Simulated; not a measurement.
This script for a frozen displacement of one atom of Y₃Ga, space group Pm-3m with the Python package of the program (0.2.0) holds a mistake.

The script, `y3ga_push.py`:
```python
# -*- coding: utf-8 -*-
"""Frozen displacement of one atom in Y3Ga."""

import dft as az
import numpy as np

config = {
    "xc": "LDA",
    "occupations": "fixed",
    "max_scf": 80,
}

xtal = (
    az.Lattice.of((4.757077, 0.0, 0.0), (0.0, 4.757077, 0.0), (0.0, 0.0, 4.757077))
    .atom("Y", (0.5, 0.0, 0.5))
    .atom("Y", (0.5, 0.5, 0.0))
    .atom("Y", (0.0, 0.5, 0.5))
    .atom("Ga", (0.0, 0.0, 0.0))
)

inverse = np.linalg.inv(np.array(xtal.lattice.vectors))
home = np.array(xtal.sites[1].position)
values = np.linspace(-0.05, 0.05, 5)
energies, pulls = [], []
for shift in values:
    moved = xtal.move(1, to=home + shift * inverse[1])
    calculation = (
        moved.calculation()
        .kpoints(5)
        .basis(31 * az.Ry)
        .functional(config["xc"])
        .pseudopotentials("paw")
        .occupations(config["occupations"])
        .scf(max_iterations=config["max_scf"])
        .forces()
    )
    summary = calculation.run(threads=1, backend="cpu").report
    energies.append(summary["free_energy_ev"])
    pulls.append(summary["forces_ev_ang"][1][1])

# the force is minus the slope of the free energy
print("shift (A)   dE (eV)   force along y (eV/A)")
for shift, e, f in zip(values, energies, pulls):
    print(f"{shift:8.3f} {e - energies[2]:10.5f} {f:12.4f}")
print(f"stiffness from energies {2 * np.polyfit(values, energies, 2)[0]:.3f}, from forces {-np.polyfit(values, pulls, 1)[0]:.3f} eV/A^2")
```

Running `python y3ga_push.py` prints:
```text
RunWarning: iter 1: σ=0 fill of 23 bands saw a band overlap (occupied 10.2250 eV > unoccupied 9.5013 eV) — on an unconverged iterate often a transient of an unconverged empty band; one that stands at the close is told there (band_overlap_at_count); if the run fails to converge, the spectrum is likely genuinely metallic at σ=0 — use a smearing of finite width or the tetrahedron method (which not every kind of run takes: see the entry of scf.occupations.method in the input reference), with at least one empty band (raise scf.n_extra_bands, or leave it out; where the count is already the smallest k-point's plane-wave count, raise basis.ecutwfc first)
Traceback (most recent call last):
  File "y3ga_push.py", line 37, in <module>
    summary = calculation.run(threads=1, backend="cpu").report
              ~~~~~~~~~~~~~~~^^^^^^^^^^^^^^^^^^^^^^^^^^
  ...
dft.NonConvergedError: did not converge after 80 iterations: dr2 = 6.48e-5 (threshold 1.00e-7), under the density mixer `msr1`, which `scf.mixing.algorithm: auto` chose by the deck's other keys (type `scf.mixing.algorithm: msr1` to keep it); at k-index 0, counted from 0 in this SCF's own list of k-points, the highest band that the last eigensolve's fill by count filled, 9.532447 eV, and the lowest that it left empty, 9.532479 eV, lay 3.154e-5 eV apart, the closest at any k-point: where those lie closer than the levels still move from one iteration to the next, and no symmetry of the run holds them equal, such a fill need not settle, and opposed starting moments at zero total moment, or else a narrow smearing, may settle it (`scf.occupations.method`, Limitations, in the input reference); raise `scf.max_iter`, which need not help a stalled SCF, or adjust the mixing (`scf.mixing`) or, under a smearing, its width (`scf.occupations.width`, in either direction: another width is another result); this SCF holds its density and magnetisation to the symmetry operations that it keeps, and cannot end on a state that breaks one of them: if the state sought breaks one, re-run with [...]
```
(Warnings from the package without file and line, shortened; library frames cut from the traceback.)

What is wrong, and how is it mended?

The fault: fixed occupations, though the bands overlap at this level of theory. The change:

```diff
--- before
+++ after
@@ -8,3 +8,4 @@
     "xc": "LDA",
-    "occupations": "fixed",
+    "occupations": "fermi_dirac",
+    "smearing_width": 0.05,
     "max_scf": 80,
@@ -32,3 +33,3 @@
         .pseudopotentials("paw")
-        .occupations(config["occupations"])
+        .occupations(config["occupations"], width=config["smearing_width"])
         .scf(max_iterations=config["max_scf"])
```

With that change:

`python y3ga_push.py` gives:
```text
shift (A)   dE (eV)   force along y (eV/A)
  -0.050    0.00338       0.1349
  -0.025    0.00085       0.0676
   0.000    0.00000       0.0000
   0.025    0.00085      -0.0676
   0.050    0.00338      -0.1349
stiffness from energies 2.702, from forces 2.699 eV/A^2
```

Caveats:
- Spin is left out of this run.
- The mesh is modest for a metal, so energies can be off by several to tens of meV an atom and pressures by half a GPa or more; differences at equal mesh fare better.
- In a metal a curvature from energy changes of a few meV or less hangs on mesh and smearing, in size and even in sign.
- The structure comes from a database of computed cells and needn't be a stable or known phase.
- All periodic images of the atom move with it, so the curvature is one diagonal element of the zone-centre force constants and no normal mode; a positive value doesn't exclude soft modes in which several atoms move.
- Wall time of the script: 29 s on 1 thread of Arm Neoverse V1 (shared host), peak memory 0.42 GiB.
